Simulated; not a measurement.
# BaPm: equation of state with PBE

The system is BaPm.

```
Pm Ba
1.0
     3.96751    0.00000    0.00000
    -1.98376    3.43597    0.00000
     0.00000    0.00000    6.52262
Pm Ba
1 1
Direct
  0.66667 0.33333 0.00000
  0.00000 0.00000 0.50000
```

The cell comes from a database or a generator and needn't be the stable form of this composition.

```
Program             : unnamed code
Task                : equation of state
Functional          : PBE
Potentials or basis : built-in PAW
Cutoff              : 590 eV
Density cutoff      : 2950 eV
k mesh              : 8 × 8 × 4
Occupations         : fermi-dirac, width 0.05 eV
Spin                : collinear spin, ferromagnetic start
Starting moments    : [4.0, 0.0] μB
```

| Quantity | Value |
| --- | --- |
| Equilibrium volume | 49.23 Å³/atom (rough: see the caveat) |
| Bulk modulus at fixed shape and positions | 11.1 GPa (rough) |

Energy against volume, from the lowest point:
| volume (Å³/atom) | energy (meV/atom) |
| --- | --- |
| 41.791 | 44.31 |
| 42.681 | 32.71 |
| 43.570 | 22.93 |
| 44.459 | 14.89 |
| 45.348 | 8.46 |
| 46.237 | 3.53 |
| 47.126 | 0.00 |

All runs of the series together: 7.1 min on 2 threads of Arm Neoverse V1, with other jobs on the host.

Caveat: the minimum lies near or beyond the end of the volumes run; the cell was scaled at fixed shape and fractional positions, which overstates the stiffness of a crystal with free parameters, most of all of layers and chains; without U or exact exchange the f levels are misplaced, which can close gaps and shift moments and volumes. The state reached can hang on the start; a lower one may exist.
